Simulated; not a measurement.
# Ba: energies, forces and stress near the listed structure

A set of self-consistent runs on Ba under further strains and shifts, swapped elements, to map its energy surface near the listed cell.

Computed with an electronic-structure code (DFT PBE, scalar-relativistic, plane waves, PAW, unless a step's input says otherwise).

### 1 The structure to begin with

It takes space group Pm-3m (No. 221, cubic). The conventional cell has a = 3.918 Å, b = 3.918 Å, c = 3.918 Å, α = 90.00°, β = 90.00°, γ = 90.00°. Ba (site symmetry m-3m) has 6 Ba at 3.92 Å as nearest neighbours.

As a file:

```cif
data_structure
_symmetry_space_group_name_H-M 'Pm-3m'
_symmetry_Int_Tables_number 221
_cell_length_a 3.9177
_cell_length_b 3.9177
_cell_length_c 3.9177
_cell_angle_alpha 90.000
_cell_angle_beta 90.000
_cell_angle_gamma 90.000
_cell_volume 60.13
loop_
_atom_site_label
_atom_site_type_symbol
_atom_site_symmetry_multiplicity
_atom_site_Wyckoff_symbol
_atom_site_fract_x
_atom_site_fract_y
_atom_site_fract_z
_atom_site_occupancy
Ba1 Ba 1 a 0.00000 0.00000 0.00000 1
```

The structure comes from the Materials Project (structure only).

### 2 A distortion that keeps the symmetry

Against the listed cell: strain xx, yy, zz, yz, xz, xy = -0.7, -0.7, -0.7, +0.0, +0.0, +0.0 %.

input.yaml

```yaml
crystal:
  lattice:
    - [3.8918606047, 0.0, 0.0]
    - [0.0, 3.8918606047, 0.0]
    - [0.0, 0.0, 3.8918606047]
  atoms:
    - { symbol: Ba, position: [0.0, 0.0, 0.0] }
basis:
  ecutwfc: 420
kpoints:
  mp_grid: { grid: [12, 12, 12] }
hamiltonian:
  xc: pbe
scf:
  occupations: { method: gaussian, width: 0.1 }
output:
  forces: true
  stress: true
  eigenvalues: true
  populations: true
```

Launch:

```
$ dft run input.yaml --threads 1 --pin off --max-ram 1331MiB --backend cpu --events-out ev --progress --plain --runs-dir out
```

The program printed, shortened:

```text
Warning: RAYON_NUM_THREADS=1 ignored (pool sized by the plan → 1); use --threads N
[...]
Pseudopotentials: kind: paw
Pseudopotential: Ba, paw, valence charge 10, recommended cutoff 420 eV (normal), Ba.paw
Functional definition: PBE
[...]
Crystal: 1 atoms, lattice volume = 58.948 Å³
Basis set: ecut = 420 eV, 1189 PW (Γ), exchange–correlation on 54×54×54 points (8 copies of the dense FFT grid, shifted against one another)
Bands: 9, of which v1, the nominal top of the filled ones, is band 5 counted from 1 (4 counted from 0)
Symmetry: 48 space group operations
Space group: Pm-3m (ITA 221), of the structure as read, at distance tolerance 3.9e-5 Å
k-points: 84 of 1728
[...]
SCF iter   1: F=—  HF=-5949.236659 eV  |F-HF|=—  |Δ(HF+E_count)|=         —  Δρ=1.79e-3  dr2=5.30e-3  ethr=1.77e-3  ⟨swp⟩=7.3  Hψ=7244  notcnv=0
[...]
SCF iter   6: F=-5949.235796 eV  HF=-5949.235796 eV  |F-HF|=3.54e-9  |Δ(HF+E_count)|=   4.06e-7  Δρ=3.73e-6  dr2=1.01e-8  ethr=1.00e-9  ⟨swp⟩=5.0  Hψ=5326  notcnv=0
[...]
SCF converged after 6 iterations
Free energy (F): -5949.235796 eV
[...]
E sigma→0 (E₀):  -5949.234605 eV
Entropy (-TS):   -0.002384 eV (-2.384 meV/atom)
Fermi energy:    6.286090 eV
[...]
--- Forces (eV/Å), atoms counted from 1 ---
  atom   1  Ba     0.00000000     0.00000000     0.00000000
[...]
--- Stress (GPa, compression-positive) ---
        0.342000      -0.000000       0.000000
        0.000000       0.342000       0.000000
        0.000000       0.000000       0.342000
  P = ⅓ Tr σ = 0.3420 GPa (3.420 kbar)
--- Band table (eV; the first three rows and the last of 84) ---
  k-point 0: bands = ["-22.8264", "-7.6213", "-7.6213", "-7.6213", "3.6974", "6.2994", "6.2994", "11.3524", "11.3524"]
[...]
--- Löwdin populations: 1 site ---
  site symbol       q [e]
     0     Ba      9.0525
  spilling = 0.094750 (of n_electrons = 10.000000)
```

Wall time 8.4 s (1 thread of an x86-64 CPU, shared host); peak memory 0.35 GiB.

By site:

```tsv
atom	Löwdin electrons
Ba1	9.05
```

The Löwdin counts miss 0.95 of the 10 electrons, which the atomic orbitals do not span, so they are no charges.

### 3 Substitution of an element, cell strained: Ba → Mg, first probe

What differs from the listed cell: Mg takes all sites of Ba, and lengths are scaled by 0.793 as a first guess of the size; strain xx, yy, zz, yz, xz, xy = -2.7, -2.7, -2.7, +0.0, +0.0, +0.0 %.

input.yaml

```yaml
crystal:
  lattice:
    - [3.0245117976, 0.0, 0.0]
    - [0.0, 3.0245117976, 0.0]
    - [0.0, 0.0, 3.0245117976]
  atoms:
    - { symbol: Mg, position: [0.0, 0.0, 0.0] }
basis:
  ecutwfc: 420
kpoints:
  mp_grid: { grid: [6, 6, 6] }
hamiltonian:
  xc: pbe
scf:
  occupations: { method: gaussian, width: 0.1 }
output:
  forces: true
  stress: true
  eigenvalues: true
```

Launch:

```
$ dft run input.yaml --threads 1 --pin off --max-ram 1331MiB --backend cpu --events-out ev --progress --plain --runs-dir out
```

The program printed, shortened:

```text
[...]
SCF converged after 6 iterations
Free energy (F): -1923.416543 eV
[...]
E sigma→0 (E₀):  -1923.413241 eV
Entropy (-TS):   -0.006604 eV (-6.604 meV/atom)
Fermi energy:    4.088344 eV
[...]
--- Forces (eV/Å), atoms counted from 1 ---
  atom   1  Mg     0.00000000     0.00000000    -0.00000000
[...]
--- Stress (GPa, compression-positive) ---
        0.311583      -0.000000      -0.000000
       -0.000000       0.311583       0.000000
       -0.000000       0.000000       0.311583
  P = ⅓ Tr σ = 0.3116 GPa (3.116 kbar)
--- Band table (eV; the first three rows and the last of 20) ---
  k-point 0: bands = ["-72.0324", "-38.7736", "-38.7736", "-38.7736", "-1.9771", "12.2638", "12.2638", "13.6236", "13.6236"]
[...]
```

Run time: 1.6 s. Hardware: 1 thread of an x86-64 CPU, shared host; peak memory 0.27 GiB.

### 4 One element swapped, cell strained: Ba → Mg

Changes to input.yaml since step 3:

```diff
@@ -10,3 +10,3 @@
 kpoints:
-  mp_grid: { grid: [6, 6, 6] }
+  mp_grid: { grid: [14, 14, 14] }
 hamiltonian:
```

Launch:

```
$ dft run input.yaml --threads 1 --pin off --max-ram 1331MiB --backend cpu --events-out ev --progress --plain --runs-dir out
```

The program printed, shortened:

```text
Warning: RAYON_NUM_THREADS=1 ignored (pool sized by the plan → 1); use --threads N
[...]
Pseudopotentials: kind: paw
Pseudopotential: Mg, paw, valence charge 10, recommended cutoff 420 eV (normal), Mg.paw
Functional definition: PBE
[...]
Crystal: 1 atoms, lattice volume = 27.667 Å³
Basis set: ecut = 420 eV, 515 PW (Γ), exchange–correlation on 48×48×48 points (8 copies of the dense FFT grid, shifted against one another)
Bands: 9, of which v1, the nominal top of the filled ones, is band 5 counted from 1 (4 counted from 0)
Symmetry: 48 space group operations
Space group: Pm-3m (ITA 221), of the structure as read, at distance tolerance 3.0e-5 Å
k-points: 120 of 2744
[...]
SCF iter   1: F=—  HF=-1923.424484 eV  |F-HF|=—  |Δ(HF+E_count)|=         —  Δρ=7.47e-4  dr2=2.34e-4  ethr=1.77e-3  ⟨swp⟩=5.8  Hψ=7738  notcnv=0
[...]
SCF iter   6: F=-1923.424547 eV  HF=-1923.424547 eV  |F-HF|=3.38e-9  |Δ(HF+E_count)|=   7.31e-8  Δρ=4.04e-6  dr2=2.27e-9  ethr=8.07e-10  ⟨swp⟩=2.5  Hψ=4133  notcnv=0
[...]
SCF converged after 6 iterations
Free energy (F): -1923.424547 eV
[...]
E sigma→0 (E₀):  -1923.423187 eV
Entropy (-TS):   -0.002719 eV (-2.719 meV/atom)
Fermi energy:    4.163871 eV
[...]
--- Forces (eV/Å), atoms counted from 1 ---
  atom   1  Mg     0.00000000     0.00000000     0.00000000
[...]
--- Stress (GPa, compression-positive) ---
       -0.024734      -0.000000       0.000000
       -0.000000      -0.024734       0.000000
        0.000000       0.000000      -0.024734
  P = ⅓ Tr σ = -0.0247 GPa (-0.247 kbar)
--- Band table (eV; the first three rows and the last of 120) ---
  k-point 0: bands = ["-72.0589", "-38.7999", "-38.7999", "-38.7999", "-1.9795", "12.2613", "12.2613", "13.6204", "13.6204"]
[...]
```

It took 4.4 s on 1 thread of an x86-64 CPU, shared host; peak memory 0.3 GiB.

### 5 A distortion that keeps the symmetry

Against the listed cell: strain xx, yy, zz, yz, xz, xy = -2.1, -2.1, -2.1, +0.0, +0.0, +0.0 %.

input.yaml

```yaml
crystal:
  lattice:
    - [3.8340350938, 0.0, 0.0]
    - [0.0, 3.8340350938, 0.0]
    - [0.0, 0.0, 3.8340350938]
  atoms:
    - { symbol: Ba, position: [0.0, 0.0, 0.0] }
basis:
  ecutwfc: 420
kpoints:
  mp_grid: { grid: [12, 12, 12] }
hamiltonian:
  xc: pbe
scf:
  occupations: { method: gaussian, width: 0.1 }
output:
  forces: true
  stress: true
  eigenvalues: true
```

Launch:

```
$ dft run input.yaml --threads 1 --pin off --max-ram 1331MiB --backend cpu --events-out ev --progress --plain --runs-dir out
```

The program printed, shortened:

```text
Warning: RAYON_NUM_THREADS=1 ignored (pool sized by the plan → 1); use --threads N
[...]
Pseudopotentials: kind: paw
Pseudopotential: Ba, paw, valence charge 10, recommended cutoff 420 eV (normal), Ba.paw
Functional definition: PBE
[...]
Crystal: 1 atoms, lattice volume = 56.360 Å³
Basis set: ecut = 420 eV, 1141 PW (Γ), exchange–correlation on 54×54×54 points (8 copies of the dense FFT grid, shifted against one another)
Bands: 9, of which v1, the nominal top of the filled ones, is band 5 counted from 1 (4 counted from 0)
Symmetry: 48 space group operations
Space group: Pm-3m (ITA 221), of the structure as read, at distance tolerance 3.8e-5 Å
k-points: 84 of 1728
[...]
SCF iter   1: F=—  HF=-5949.227821 eV  |F-HF|=—  |Δ(HF+E_count)|=         —  Δρ=1.90e-3  dr2=5.25e-3  ethr=1.77e-3  ⟨swp⟩=7.4  Hψ=7300  notcnv=0
[...]
SCF iter   6: F=-5949.227171 eV  HF=-5949.227171 eV  |F-HF|=1.57e-9  |Δ(HF+E_count)|=   1.34e-7  Δρ=2.81e-6  dr2=3.74e-9  ethr=1.00e-9  ⟨swp⟩=7.4  Hψ=5533  notcnv=0
[...]
SCF converged after 6 iterations
Free energy (F): -5949.227171 eV
[...]
E sigma→0 (E₀):  -5949.225772 eV
Entropy (-TS):   -0.002798 eV (-2.798 meV/atom)
Fermi energy:    6.651992 eV
[...]
--- Forces (eV/Å), atoms counted from 1 ---
  atom   1  Ba     0.00000000     0.00000000     0.00000000
[...]
--- Stress (GPa, compression-positive) ---
        0.735056       0.000000       0.000000
        0.000000       0.735056       0.000000
        0.000000       0.000000       0.735056
  P = ⅓ Tr σ = 0.7351 GPa (7.351 kbar)
--- Band table (eV; the first three rows and the last of 84) ---
  k-point 0: bands = ["-22.4179", "-7.1642", "-7.1642", "-7.1642", "4.0600", "6.6336", "6.6336", "11.9435", "11.9435"]
[...]
```

Run time: 7.4 s. Hardware: 1 thread of an x86-64 CPU, shared host; peak memory 0.35 GiB.

### 6 A distortion of lower symmetry

Against the listed cell: strain xx, yy, zz, yz, xz, xy = +0.4, +0.4, -1.7, -1.6, -1.6, +6.0 %.

input.yaml

```yaml
crystal:
  lattice:
    - [3.934798789, 0.2350630524, -0.0638979731]
    - [0.2350630524, 3.934798789, -0.0638979731]
    - [-0.0638979731, -0.0638979731, 3.8500977358]
  atoms:
    - { symbol: Ba, position: [0.0, 0.0, 0.0] }
basis:
  ecutwfc: 420
kpoints:
  mp_grid: { grid: [10, 10, 10] }
hamiltonian:
  xc: pbe
scf:
  occupations: { method: gaussian, width: 0.1 }
output:
  forces: true
  stress: true
  eigenvalues: true
```

Launch:

```
$ dft run input.yaml --threads 1 --pin off --max-ram 1331MiB --backend cpu --events-out ev --progress --plain --runs-dir out
```

The program printed, shortened:

```text
Warning: RAYON_NUM_THREADS=1 ignored (pool sized by the plan → 1); use --threads N
[...]
Pseudopotentials: kind: paw
Pseudopotential: Ba, paw, valence charge 10, recommended cutoff 420 eV (normal), Ba.paw
Functional definition: PBE
[...]
Crystal: 1 atoms, lattice volume = 59.367 Å³
Basis set: ecut = 420 eV, 1155 PW (Γ), exchange–correlation on 54×54×54 points (8 copies of the dense FFT grid, shifted against one another)
Bands: 9, of which v1, the nominal top of the filled ones, is band 5 counted from 1 (4 counted from 0)
Symmetry: 4 space group operations
Space group: C2/m (ITA 12), of the structure as read, at distance tolerance 3.9e-5 Å
k-points: 282 of 1000
[...]
SCF iter   1: F=—  HF=-5949.248838 eV  |F-HF|=—  |Δ(HF+E_count)|=         —  Δρ=1.87e-3  dr2=5.75e-3  ethr=1.77e-3  ⟨swp⟩=7.3  Hψ=24629  notcnv=0
[...]
SCF iter   6: F=-5949.247938 eV  HF=-5949.247938 eV  |F-HF|=2.31e-8  |Δ(HF+E_count)|=   5.01e-7  Δρ=6.92e-6  dr2=3.83e-8  ethr=1.00e-9  ⟨swp⟩=4.9  Hψ=17840  notcnv=0
[...]
SCF converged after 6 iterations
Free energy (F): -5949.247938 eV
[...]
E sigma→0 (E₀):  -5949.245880 eV
Entropy (-TS):   -0.004116 eV (-4.116 meV/atom)
Fermi energy:    6.240931 eV
[...]
--- Forces (eV/Å), atoms counted from 1 ---
  atom   1  Ba     0.00000000     0.00000000     0.00000000
[...]
--- Stress (GPa, compression-positive) ---
        0.112298       0.564154      -0.135984
        0.564154       0.112298      -0.135984
       -0.135984      -0.135984       0.687302
  P = ⅓ Tr σ = 0.3040 GPa (3.040 kbar)
--- Band table (eV; the first three rows and the last of 282) ---
  k-point 0: bands = ["-22.8710", "-7.7140", "-7.6826", "-7.6356", "3.6371", "6.2701", "6.3505", "10.8524", "11.2417"]
[...]
```

It took 24 s on 1 thread of an x86-64 CPU, shared host; peak memory 0.46 GiB.

### 7 Summary of results

| step | case | energy (meV/atom) | pressure (GPa) | largest force (eV/Å) | gap on the mesh (eV) |
| --- | --- | --- | --- | --- | --- |
| 2 | a distortion that keeps the symmetry | +0.0 | 0.3 | 0.00 | 0.00 |
| 4 | one element swapped, cell strained: Ba → Mg | n/a | 0.0 | 0.00 | 0.00 |
| 5 | a distortion that keeps the symmetry | +8.8 | 0.7 | 0.00 | 0.00 |
| 6 | a distortion of lower symmetry | -11.3* | 0.3 | 0.00 | 0.00 |

Energies are counted from step 2, with the smearing taken to zero; a star marks another k mesh, which can shift energies by itself, so starred rows don't rank against the others. Other atoms or functionals have another zero of energy (n/a). A gap of 0.00 means none on the mesh at this level.

In words: The distorted cells of the listed formula and level show no gap on the mesh.
